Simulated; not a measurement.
# SiS2: structure types compared, part 3 of 4

Which of 2 starting structures gives the lowest energy for SiS2? Each is relaxed alike.

DFT PBE, scalar-relativistic, plane waves, PAW. The steps go on from the part before.

### 6 Candidate B: structure listed in a database for this formula (Ibam, No. 72)

Symmetry: Ibam, No. 72, orthorhombic system. The conventional cell has a = 5.749 Å, b = 9.821 Å, c = 5.549 Å, α = 90.00°, β = 90.00°, γ = 90.00°. Around Si (site symmetry 222) lie 4 S at 2.13 Å. S (site symmetry m) is surrounded by 2 Si at 2.13 Å.

```
Si S
1.0
    -2.87469    4.91045    2.77435
     2.87469   -4.91045    2.77435
     2.87469    4.91045   -2.77435
Si S
2 4
Direct
  0.75000 0.75000 0.00000
  0.25000 0.25000 0.00000
  0.88475 0.79856 0.68331
  0.11525 0.20144 0.31669
  0.61525 0.29856 0.91382
  0.38475 0.70144 0.08618
```

### 7 Quick check of gap, pressure and forces (candidate B)

input.yaml reads:

```yaml
crystal:
  lattice:
    - [-2.8746902717, 4.9104522643, 2.7743526901]
    - [2.8746902717, -4.9104522643, 2.7743526901]
    - [2.8746902717, 4.9104522643, -2.7743526901]
  atoms:
    - { symbol: Si, position: [0.75, 0.75, 0.0] }
    - { symbol: Si, position: [0.25, 0.25, 0.0] }
    - { symbol: S, position: [0.88474514, 0.79856471, 0.68330985] }
    - { symbol: S, position: [0.11525487, 0.20143529, 0.31669015] }
    - { symbol: S, position: [0.61525487, 0.29856471, 0.91381958] }
    - { symbol: S, position: [0.38474513, 0.70143529, 0.08618042] }
basis:
  ecutwfc: 420
kpoints:
  mp_grid: { grid: [4, 4, 4] }
hamiltonian:
  xc: pbe
scf:
  occupations: { method: gaussian, width: 0.1 }
  lower_state_search: "off"
output:
  forces: true
  stress: true
  eigenvalues: true
```

Launch:

```
$ dft run input.yaml --threads 1 --pin off --max-ram 2560MiB --backend cpu --events-out ev --progress --plain --runs-dir out
```

The log of the run (excerpt; [...] marks lines left out):

```text
[...]
SCF converged after 6 iterations
Free energy (F): -4883.868481 eV
[...]
E sigma→0 (E₀):  -4883.868481 eV
Fermi energy:    3.862512 eV
[...]
--- Forces (eV/Å), atoms counted from 1 ---
  atom   1  Si     0.00000000     0.00000000     0.00000000
  atom   2  Si     0.00000000     0.00000000     0.00000000
  atom   3  S     -0.23836853    -0.22820803     0.00000000
[...]
--- Stress (GPa, compression-positive) ---
        1.906521       0.000000       0.000000
        0.000000       1.942937       0.000000
        0.000000       0.000000       2.082711
  P = ⅓ Tr σ = 1.9774 GPa (19.774 kbar)
--- Band table (eV; the first three rows and the last of 18) ---
  k-point 0: bands = ["-12.2184", "-10.1437", "-9.5684", "-9.4611", "-5.1976", "-3.4660", "-2.3598", "-1.5085", "-1.3890", "-0.3748", "-0.3539", "0.5207", "0.7145", "1.5022", "1.5850", "1.9761", "6.0971", "6.3612", "6.4545", "7.8115", "8.4134"]
[...]
```

Run time: 2 s. Hardware: 1 thread of Intel Xeon 6975P-C (Granite Rapids), shared host; peak memory 0.44 GiB.

The probe gives pressure 2.0 GPa, largest force 0.33 eV/Å, gap on this mesh 2.98 eV. The gap decides the next run's mesh: 6×6×6 points and a smearing of 0.02 eV.

### 8 The relaxation (candidate B)

Edit input.yaml of step 7 so:

```diff
@@ -15,3 +15,3 @@
 kpoints:
-  mp_grid: { grid: [4, 4, 4] }
+  mp_grid: { grid: [6, 6, 6] }
 hamiltonian:
@@ -19,4 +19,3 @@
 scf:
-  occupations: { method: gaussian, width: 0.1 }
-  lower_state_search: "off"
+  occupations: { method: gaussian, width: 0.02 }
 output:
@@ -25 +24,10 @@
   eigenvalues: true
+  write_density: true
+  write_potential: true
+  elf: true
+  volumetric_format: npy
+relax:
+  adjacent_minimum: "off"
+  f_tol: 0.01
+  max_steps: 80
+  cell: { stress_tol: 0.05 }
```

Launch:

```
$ dft run input.yaml --threads 1 --pin off --max-ram 2560MiB --backend cpu --events-out ev --progress --plain --runs-dir out
```

The log of the run:

```text
Warning: RAYON_NUM_THREADS=1 ignored (pool sized by the plan → 1); use --threads N
Engine: dft, x86_64-unknown-linux-gnu
Pseudopotentials: kind: paw
Pseudopotential: Si, paw, valence charge 4, recommended cutoff 420 eV (normal), Si.paw
Pseudopotential: S, paw, valence charge 6, recommended cutoff 420 eV (normal), S.paw
Functional definition: PBE
  parameter kappa = 0.804
  parameter beta = 0.06672455060314922
  exchange = pbe_x(kappa = kappa, mu = beta*pi^2/3)
  correlation = pbe_c(beta = beta)
Crystal: 6 atoms, lattice volume = 156.651 Å³
Basis set: ecut = 420 eV, 3085 PW (Γ), exchange–correlation on 90×90×90 points (8 copies of the dense FFT grid, shifted against one another)
Bands: 22, of which v1, the nominal top of the filled ones, is band 16 counted from 1 (15 counted from 0)
Symmetry: 8 space group operations
Space group: Ibam (ITA 72), of the structure as read, at distance tolerance 5.4e-5 Å
k-points: 46 of 216
Non-local potential: Si, projectors of the file, l = 0: 2, l = 1: 2, l = 2: 2
Non-local potential: S, projectors of the file, l = 0: 2, l = 1: 2, l = 2: 2
PAW form: soft (Blöchl's): semilocal exchange-correlation on the pseudo side does not see the compensation charge
PAW one-centre angular grid: Si, 110 points (default); XC on 64 Gauss nodes
PAW one-centre angular grid: S, 110 points (default); XC on 64 Gauss nodes
Initial density: superposition of atomic densities (neutral atoms: chi_scale 0, normalization atom), corrected by the library's trained network
Initial wavefunctions: pseudopotential atomic-orbital guess
Functional: x = pbe(κ = 0.804, μ = 0.2195149727645171), c = pbe(β = 0.06672455060314922)
SCF iter   1: F=—  HF=-4883.871022 eV  |F-HF|=—  |Δ(HF+E_count)|=         —  Δρ=1.13e-3  dr2=1.00e-3  ethr=1.77e-3  ⟨swp⟩=8.2  Hψ=6538  notcnv=0  defer=1
preconditioner: auto → Resta (q_TF=auto, 2.094 Å⁻¹)  ε∞=3.7  [insulator: Δε(μ)=2.969 eV  Ē_g=10.233 eV  σ=0.020 eV  W_gap=1.00  n_scr=22 (ndim 8)  ℏωp=16.8 eV  f_vac=0.047  D(μ)=0.00/eV (n_scr^D=0)  ε∞_Penn≈3.7]
SCF iter   2: F=—  HF=-4883.867763 eV  |F-HF|=—  |Δ(HF+E_count)|=   3.26e-3  Δρ=6.28e-4  dr2=3.26e-4  ethr=3.13e-6  ⟨swp⟩=2.5  Hψ=2367  notcnv=0  defer=66
SCF iter   3: F=—  HF=-4883.868451 eV  |F-HF|=—  |Δ(HF+E_count)|=   6.88e-4  Δρ=2.54e-4  dr2=4.70e-5  ethr=1.02e-6  ⟨swp⟩=2.0  Hψ=1429  notcnv=0  defer=66
SCF iter   4: F=—  HF=-4883.868709 eV  |F-HF|=—  |Δ(HF+E_count)|=   2.57e-4  Δρ=4.95e-5  dr2=7.40e-6  ethr=1.47e-7  ⟨swp⟩=2.0  Hψ=1672  notcnv=0  defer=66
SCF iter   5: F=—  HF=-4883.868713 eV  |F-HF|=—  |Δ(HF+E_count)|=   4.68e-6  Δρ=1.74e-5  dr2=1.29e-6  ethr=2.31e-8  ⟨swp⟩=2.1  Hψ=1422  notcnv=0  defer=66
SCF iter   6: F=-4883.868714 eV  HF=-4883.868714 eV  |F-HF|=1.18e-8  |Δ(HF+E_count)|=   2.98e-7  Δρ=2.83e-6  dr2=2.42e-8  ethr=3.13e-10  ⟨swp⟩=12.8  Hψ=7942  notcnv=0
SCF 1 converged in 6 iterations: F = -4883.868714 eV  dr2 = 2.42e-8
relax step   1: F+E_penalty+E_count = -4883.86871374 eV  Δ(F+E_penalty+E_count) = +0.000e0 eV  max|allowed force component| = 2.381e-1 eV/Å  Δτ_max = 0.0000 Å  P = +1.977 GPa  Ω = 156.651 Å³  (6 SCF iters, dr2 threshold 1.00e-7 eV, accepted)
Crystal: 6 atoms, lattice volume = 166.589 Å³
Basis set: ecut = 420 eV, 3241 PW (Γ), exchange–correlation on 90×90×90 points (8 copies of the dense FFT grid, shifted against one another)
Initial density: handed on by an earlier stage of this run
Initial wavefunctions: those handed on with the density
iter 1 solved again at ethr=6.92e-5 eV; its pass at ethr=3.10e-3 eV (dr2=2.21e-2 eV) is discarded
SCF iter   1: F=—  HF=-4883.922060 eV  |F-HF|=—  |Δ(HF+E_count)|=         —  Δρ=3.26e-3  dr2=2.10e-2  ethr=6.92e-5  ⟨swp⟩=2.2  Hψ=6845  notcnv=0
preconditioner: auto → Resta (q_TF=auto, 2.072 Å⁻¹)  ε∞=3.6  [insulator: Δε(μ)=2.984 eV  Ē_g=10.132 eV  σ=0.020 eV  W_gap=1.00  n_scr=22 (ndim 8)  ℏωp=16.3 eV  f_vac=0.089  D(μ)=0.00/eV (n_scr^D=0)  ε∞_Penn≈3.6]
SCF iter   2: F=—  HF=-4883.917293 eV  |F-HF|=—  |Δ(HF+E_count)|=   4.77e-3  Δρ=1.61e-3  dr2=4.54e-3  ethr=6.56e-5  ⟨swp⟩=3.0  Hψ=1829  notcnv=0
SCF iter   3: F=—  HF=-4883.916766 eV  |F-HF|=—  |Δ(HF+E_count)|=   5.27e-4  Δρ=2.98e-4  dr2=1.94e-4  ethr=1.42e-5  ⟨swp⟩=2.7  Hψ=1928  notcnv=0
SCF iter   4: F=—  HF=-4883.916964 eV  |F-HF|=—  |Δ(HF+E_count)|=   1.97e-4  Δρ=8.46e-5  dr2=2.19e-5  ethr=6.07e-7  ⟨swp⟩=2.3  Hψ=1654  notcnv=0
SCF iter   5: F=—  HF=-4883.916979 eV  |F-HF|=—  |Δ(HF+E_count)|=   1.50e-5  Δρ=2.73e-5  dr2=1.17e-6  ethr=6.85e-8  ⟨swp⟩=2.0  Hψ=1553  notcnv=0
SCF iter   6: F=-4883.916982 eV  HF=-4883.916982 eV  |F-HF|=7.68e-8  |Δ(HF+E_count)|=   3.32e-6  Δρ=3.35e-6  dr2=2.82e-8  ethr=1.87e-9  ⟨swp⟩=12.2  Hψ=8250  notcnv=0
SCF 2 converged in 6 iterations: F = -4883.916982 eV  dr2 = 2.82e-8
relax step   2: F+E_penalty+E_count = -4883.91698192 eV  Δ(F+E_penalty+E_count) = -4.827e-2 eV  max|allowed force component| = 9.838e-2 eV/Å  Δτ_max = 0.0381 Å  P = +0.753 GPa  Ω = 166.589 Å³  energy of the carried Pulay correction = -5.234e-4 eV  (6 SCF iters, dr2 threshold 6.00e-7 eV, accepted)
Crystal: 6 atoms, lattice volume = 176.493 Å³
Basis set: ecut = 420 eV, 3431 PW (Γ), exchange–correlation on 90×90×90 points (8 copies of the dense FFT grid, shifted against one another)
iter 1 solved again at ethr=4.92e-5 eV; its pass at ethr=3.10e-3 eV (dr2=1.57e-2 eV) is discarded
SCF iter   1: F=—  HF=-4883.940689 eV  |F-HF|=—  |Δ(HF+E_count)|=         —  Δρ=2.95e-3  dr2=1.50e-2  ethr=4.92e-5  ⟨swp⟩=2.8  Hψ=7229  notcnv=0
preconditioner: auto → Resta (q_TF=auto, 2.053 Å⁻¹)  ε∞=3.5  [insulator: Δε(μ)=2.997 eV  Ē_g=10.083 eV  σ=0.020 eV  W_gap=1.00  n_scr=22 (ndim 8)  ℏωp=15.8 eV  f_vac=0.123  D(μ)=0.00/eV (n_scr^D=0)  ε∞_Penn≈3.5]
SCF iter   2: F=—  HF=-4883.937889 eV  |F-HF|=—  |Δ(HF+E_count)|=   2.80e-3  Δρ=1.49e-3  dr2=3.51e-3  ethr=4.68e-5  ⟨swp⟩=2.8  Hψ=1739  notcnv=0
SCF iter   3: F=—  HF=-4883.937732 eV  |F-HF|=—  |Δ(HF+E_count)|=   1.57e-4  Δρ=2.35e-4  dr2=1.23e-4  ethr=1.10e-5  ⟨swp⟩=3.0  Hψ=2010  notcnv=0
SCF iter   4: F=—  HF=-4883.937891 eV  |F-HF|=—  |Δ(HF+E_count)|=   1.59e-4  Δρ=4.82e-5  dr2=6.71e-6  ethr=3.86e-7  ⟨swp⟩=2.5  Hψ=1545  notcnv=0
SCF iter   5: F=—  HF=-4883.937899 eV  |F-HF|=—  |Δ(HF+E_count)|=   8.53e-6  Δρ=2.07e-5  dr2=1.21e-6  ethr=1.87e-9  ⟨swp⟩=13.3  Hψ=8879  notcnv=0
SCF iter   6: F=-4883.937900 eV  HF=-4883.937900 eV  |F-HF|=6.72e-8  |Δ(HF+E_count)|=   8.82e-7  Δρ=2.75e-6  dr2=1.61e-8  ethr=1.87e-9  ⟨swp⟩=11.0  Hψ=8143  notcnv=0
SCF 3 converged in 6 iterations: F = -4883.937900 eV  dr2 = 1.61e-8
relax step   3: F+E_penalty+E_count = -4883.93790009 eV  Δ(F+E_penalty+E_count) = -2.092e-2 eV  max|allowed force component| = 1.750e-2 eV/Å  Δτ_max = 0.0377 Å  P = +0.112 GPa  Ω = 176.493 Å³  energy of the carried Pulay correction = -1.014e-3 eV  (6 SCF iters, dr2 threshold 6.00e-7 eV, accepted)
[... from here on, the SCF cycles and remarks between the steps are left out ...]
relax step   4: F+E_penalty+E_count = -4883.94352184 eV  Δ(F+E_penalty+E_count) = -5.622e-3 eV  max|allowed force component| = 1.494e-2 eV/Å  Δτ_max = 0.0345 Å  P = +0.031 GPa  Ω = 184.380 Å³  energy of the carried Pulay correction = -1.385e-3 eV  (6 SCF iters, dr2 threshold 9.73e-8 eV, accepted)
relax step   5: F+E_penalty+E_count = -4883.94431908 eV  Δ(F+E_penalty+E_count) = -7.972e-4 eV  max|allowed force component| = 5.389e-3 eV/Å  Δτ_max = 0.0098 Å  P = +0.007 GPa  Ω = 186.765 Å³  energy of the carried Pulay correction = -1.493e-3 eV  (6 SCF iters, dr2 threshold 4.13e-8 eV, accepted)
relax step   6: F+E_penalty+E_count = -4883.94438219 eV  Δ(F+E_penalty+E_count) = -6.311e-5 eV  max|allowed force component| = 4.411e-3 eV/Å  Δτ_max = 0.0059 Å  P = +0.010 GPa  Ω = 188.139 Å³  energy of the carried Pulay correction = -1.555e-3 eV  (7 SCF iters, accepted)
relax step   7: F+E_penalty+E_count = -4883.95102468 eV  Δ(F+E_penalty+E_count) = -6.642e-3 eV  max|allowed force component| = 3.411e-3 eV/Å  Δτ_max = 0.0000 Å  P = +0.062 GPa  Ω = 188.139 Å³  stress off target by 8.38e-2 GPa  SCF on the basis re-selected at this cell (its energy is not comparable with the rows above)  (5 SCF iters)
relax step   8: F+E_penalty+E_count = -4883.95243019 eV  Δ(F+E_penalty+E_count) = -1.406e-3 eV  max|allowed force component| = 1.039e-2 eV/Å  Δτ_max = 0.0207 Å  P = +0.068 GPa  Ω = 193.280 Å³  energy of the carried Pulay correction = -2.608e-4 eV  (6 SCF iters, dr2 threshold 1.75e-8 eV, accepted)
relax step   9: F+E_penalty+E_count = -4883.95261895 eV  Δ(F+E_penalty+E_count) = -1.888e-4 eV  max|allowed force component| = 8.642e-3 eV/Å  Δτ_max = 0.0133 Å  P = +0.041 GPa  Ω = 196.850 Å³  energy of the carried Pulay correction = -4.933e-4 eV  (6 SCF iters, dr2 threshold 1.37e-8 eV, accepted)
relax step  10: F+E_penalty+E_count = -4883.95258500 eV  Δ(F+E_penalty+E_count) = +3.395e-5 eV  max|allowed force component| = 1.988e-3 eV/Å  Δτ_max = 0.0030 Å  P = -0.005 GPa  Ω = 197.853 Å³  energy of the carried Pulay correction = -5.674e-4 eV  (7 SCF iters, accepted)
iter 1 solved again at ethr=1.76e-6 eV; its pass at ethr=3.10e-3 eV (dr2=5.63e-4 eV) is discarded
SCF iter   1: F=—  HF=-4883.953210 eV  |F-HF|=—  |Δ(HF+E_count)|=         —  Δρ=2.28e-5  dr2=1.03e-7  ethr=1.76e-6  ⟨swp⟩=3.0  Hψ=9271  notcnv=0
eigensolver tolerance schedule: the retry pair's looser diagonalisation over-reported the residual by 5478.57 of it (diagonalisation noise at an unbounded share of the residual, at the tolerance the schedule requests for it); recorded, not acted on — ethr = c·dr2/N_el stays at c = 1.0e-1
preconditioner: auto → Resta (q_TF=auto, 2.014 Å⁻¹)  ε∞=3.2  [insulator: Δε(μ)=3.092 eV  Ē_g=10.074 eV  σ=0.020 eV  W_gap=1.00  n_scr=28 (ndim 8)  ℏωp=14.9 eV  f_vac=0.198  D(μ)=0.00/eV (n_scr^D=0)  ε∞_Penn≈3.2]
SCF iter   2: F=—  HF=-4883.953200 eV  |F-HF|=—  |Δ(HF+E_count)|=   1.03e-5  Δρ=1.19e-5  dr2=2.57e-8  ethr=3.21e-10  ⟨swp⟩=3.2  Hψ=2099  notcnv=0
SCF iter   3: F=—  HF=-4883.953201 eV  |F-HF|=—  |Δ(HF+E_count)|=   1.74e-6  Δρ=9.01e-7  dr2=6.00e-10  ethr=8.04e-11  ⟨swp⟩=2.0  Hψ=1748  notcnv=0
SCF iter   4: F=-4883.953201 eV  HF=-4883.953201 eV  |F-HF|=6.73e-11  |Δ(HF+E_count)|=   3.52e-9  Δρ=1.71e-7  dr2=3.80e-11  ethr=1.00e-12  ⟨swp⟩=8.6  Hψ=5795  notcnv=0
SCF 11 converged in 4 iterations: F = -4883.953201 eV  dr2 = 3.80e-11
relax step  11: F+E_penalty+E_count = -4883.95320128 eV  Δ(F+E_penalty+E_count) = -6.163e-4 eV  max|allowed force component| = 2.126e-3 eV/Å  Δτ_max = 0.0000 Å  P = -0.005 GPa  Ω = 197.853 Å³  stress off target by 7.04e-3 GPa  SCF on the basis re-selected at this cell (its energy is not comparable with the rows above)  (4 SCF iters)
basis re-selected at this cell: Δ(F+E_penalty+E_count) = -6.163e-4 eV, ΔP = -0.000 GPa vs the last step (what re-selecting the basis moved, of the pressure what is left beyond the Pulay correction that the steps carried, after the strain that the cell walked since its last selection, with what the two solves' SCF thresholds leave and, on support functions, any second-order correction that the steps lacked; it is no measure of the basis error at this ecutwfc). This SCF's stress stands 7.04e-3 GPa from its target on what of the cell is left free (relax.cell.stress_tol is 5.00e-2 GPa) and its largest allowed force component is 2.13e-3 eV/Å (relax.f_tol is 1.00e-2 eV/Å): within both
SCF converged after 4 iterations
Free energy (F): -4883.953201 eV
Harris-Foulkes:  -4883.953201 eV  (|F-HF|=6.73e-11)
Internal energy: -4883.953201 eV  (E = F + TS)
E sigma→0 (E₀):  -4883.953201 eV
Fermi energy:    2.067029 eV
--- Per-component energies (eV) ---
  E_band       = -154.100838
  E_kinetic    = 511.274060
  E_local      = -1238.683375  (includes V_loc(G=0)·N_el)
  E_nonlocal   = 163.549191
  E_hartree    = 438.866184
  E_xc         = -498.921222
  E_vxc        = -443.089231  (∫ρ·V_xc dr)
  E_paw        = -3426.753080  (= ΣΔE_a)
  E_vpaw       = -24.883916  (= ΣTr[D̂ρ^β])
  E_aug_tail   = 0.000018  (compensation charges beyond the density's cutoff)
  E_ewald      = -833.284977
  E_smearing   = -0.000000  (= −TS)
  E_closure    = 0.000000  (closes the sum)
  Σ components = -4883.953201   (vs F -4883.953201, Δ=0.00e0)
--- Forces (eV/Å), atoms counted from 1 ---
  atom   1  Si     0.00000000    -0.00000000     0.00000000
  atom   2  Si    -0.00000000     0.00000000     0.00000000
  atom   3  S      0.00212596     0.00190378     0.00000000
  atom   4  S     -0.00212596    -0.00190378     0.00000000
  atom   5  S      0.00212596    -0.00190378     0.00000000
  atom   6  S     -0.00212596     0.00190378     0.00000000
  max |Σ_I F_I| component: 0.00e0 eV/Å
--- Stress (GPa, compression-positive) ---
       -0.006595       0.000000      -0.000000
        0.000000      -0.002429       0.000000
       -0.000000       0.000000      -0.007040
  P = ⅓ Tr σ = -0.0054 GPa (-0.054 kbar)
--- Band table (eV; the first three rows and the last of 46) ---
  k-point 0: bands = ["-13.7916", "-11.8439", "-11.3054", "-11.2881", "-6.9341", "-5.0561", "-4.0105", "-3.0973", "-3.0444", "-1.9475", "-1.9196", "-1.1507", "-1.0956", "-0.5586", "-0.5173", "0.3964", "4.4116", "4.5108", "4.6927", "5.5842", "6.2013", "6.9588"]
  k-point 1: bands = ["-13.7857", "-11.8432", "-11.3157", "-11.2951", "-6.9352", "-5.0152", "-4.0062", "-3.0834", "-3.0458", "-1.9473", "-1.9104", "-1.1681", "-1.0450", "-0.7033", "-0.5452", "0.4296", "4.4952", "4.6206", "4.8190", "5.4565", "6.1125", "6.8873"]
  k-point 2: bands = ["-13.7738", "-11.8418", "-11.3419", "-11.3038", "-6.9372", "-4.9318", "-3.9928", "-3.0838", "-3.0187", "-1.9713", "-1.8583", "-1.2044", "-0.9995", "-0.9338", "-0.5957", "0.4911", "4.4522", "5.0208", "5.1163", "5.2377", "5.9679", "6.8456"]
  k-point 45: bands = ["-13.7628", "-11.8403", "-11.3618", "-11.3225", "-6.9601", "-4.8472", "-3.8555", "-2.9909", "-2.9805", "-1.8387", "-1.7774", "-1.2444", "-1.1928", "-1.1157", "-0.7720", "0.4562", "3.9027", "4.9143", "5.3229", "5.3302", "5.3601", "6.7938"]
--- Relaxed structure (9 steps of the walk, 9 accepted, 2 SCFs on fresh bases) ---
  F+E_penalty+E_count = -4883.95320128 eV   max|allowed force component| = 2.126e-3 eV/Å   (the final SCF, on the basis selected at the relaxed cell)
  cell:  # Å, volume = 197.8526 Å³
    - [-3.185558538134353, 5.552973653412216, 2.796214777411886]
    - [3.185558538134353, -5.552973653412216, 2.796214777411886]
    - [3.185558538134353, 5.552973653412216, -2.796214777411886]
  atoms:
    - { symbol: Si, position: [0.7500000000000001, 0.7500000000000001, 2.4530798340034654e-19] }
    - { symbol: Si, position: [0.25, 0.25, 2.4530798340034654e-19] }
    - { symbol: S, position: [0.8962236084933477, 0.8185735043104079, 0.7147971128037557] }
    - { symbol: S, position: [0.1037763915066523, 0.18142649568959204, 0.28520288719624437] }
    - { symbol: S, position: [0.6037763915066522, 0.318573504310408, 0.9223498958170604] }
    - { symbol: S, position: [0.39622360849334776, 0.6814264956895922, 0.0776501041829398] }
```

Wall time 64 s (1 thread of Intel Xeon 6975P-C (Granite Rapids), shared host); peak memory 0.57 GiB.

The steps of the relaxation:

| step | E - E(step 1) (eV/cell) | largest force component (eV/Å) | pressure (GPa) | volume (Å³) |
| --- | --- | --- | --- | --- |
| 1 | 0.0000 | 0.2381 | 1.98 | 156.65 |
| 2 | -0.0483 | 0.0984 | 0.75 | 166.59 |
| 3 | -0.0692 | 0.0175 | 0.11 | 176.49 |
| 4 | -0.0748 | 0.0149 | 0.03 | 184.38 |
| 5 | -0.0756 | 0.0054 | 0.01 | 186.76 |
| 6 | -0.0757 | 0.0044 | 0.01 | 188.14 |
| 7 | -0.0823 | 0.0034 | 0.06 | 188.14 |
| 8 | -0.0837 | 0.0104 | 0.07 | 193.28 |
| 9 | -0.0839 | 0.0086 | 0.04 | 196.85 |
| 10 | -0.0839 | 0.0020 | -0.01 | 197.85 |
| 11 | -0.0845 | 0.0021 | -0.01 | 197.85 |

Step 1 is the start. Steps 7, 11 each repeat the geometry before them on a plane-wave basis chosen anew, so the energy can jump there without any move.

Lengths and angles in the start's conventional setting:

|  | before | after | change |
| --- | --- | --- | --- |
| a (Å) | 5.749 | 6.371 | +10.8 % |
| b (Å) | 9.821 | 11.106 | +13.1 % |
| c (Å) | 5.549 | 5.592 | +0.8 % |
| volume (Å³/atom) | 26.11 | 32.98 | +26.3 % |
| shortest distance (Å) | 2.132 | 2.149 | +0.8 % |
| space group (0.01 Å) | Ibam | Ibam | same |

The end holds layers, chains or molecules that no bond joins, and this functional has no dispersion term, so the space between them comes out too large.

The run keeps the 8 symmetry operations of the start, so it could not have lowered the symmetry.

Axes a, b and c in the maps are those of this run's conventional cell (a, b, c = 6.371, 11.106, 5.592 Å).

Density in a lattice plane of the grid's cell (edges 6.37 and 11.11 Å, at 0.000 of the third edge), which holds S.

Ten even steps from '0' (0.00 e/Å³) to '9' (1.14 e/Å³):
```
21000000016996
30000000029448
10000000016996
00000000001331
00000000000000
00013310000000
00169961000000
00294483000000
00169962100000
00012322232100
00000012699610
00000003844920
00000001699610
00000000133100
00000000000000
01331000000000
16996100000000
38449200000000
26996100000001
22321000001232
```
Columns run along the first of these edges and rows up along the second, over one cell in 14 and 20 even steps from the bottom left corner. Atoms in the plane (fractional): S at (0.82, 0.90), S at (0.18, 0.10), S at (0.32, 0.60), S at (0.68, 0.40).

ELF in the same plane.

Ten even steps from '0' (0.00) to '9' (0.93):
```
42222100699867
73000001799117
84000000699889
71000000169999
00036750003675
01699997100000
06998898400000
17991177300000
06998674222210
01687642467861
00122224768996
10000037711997
00000048988996
00000017999961
05763000576300
79999610000001
89889960000004
77119971000003
47689960012222
24678610168764
```
Columns run along the first of these edges and rows up along the second, over one cell in 14 and 20 even steps from the bottom left corner. Atoms in the plane (fractional): S at (0.82, 0.90), S at (0.18, 0.10), S at (0.32, 0.60), S at (0.68, 0.40).

Both are smooth fields of the valence electrons: close to the nuclei they are not physical.

The highest ELF values outside the cores: 0.94 beside S, off the lines to its neighbours, 0.8 Å from S; 0.89 on the Si–S line, 1.0 Å from Si.

(Continued in part 4 of 4.)
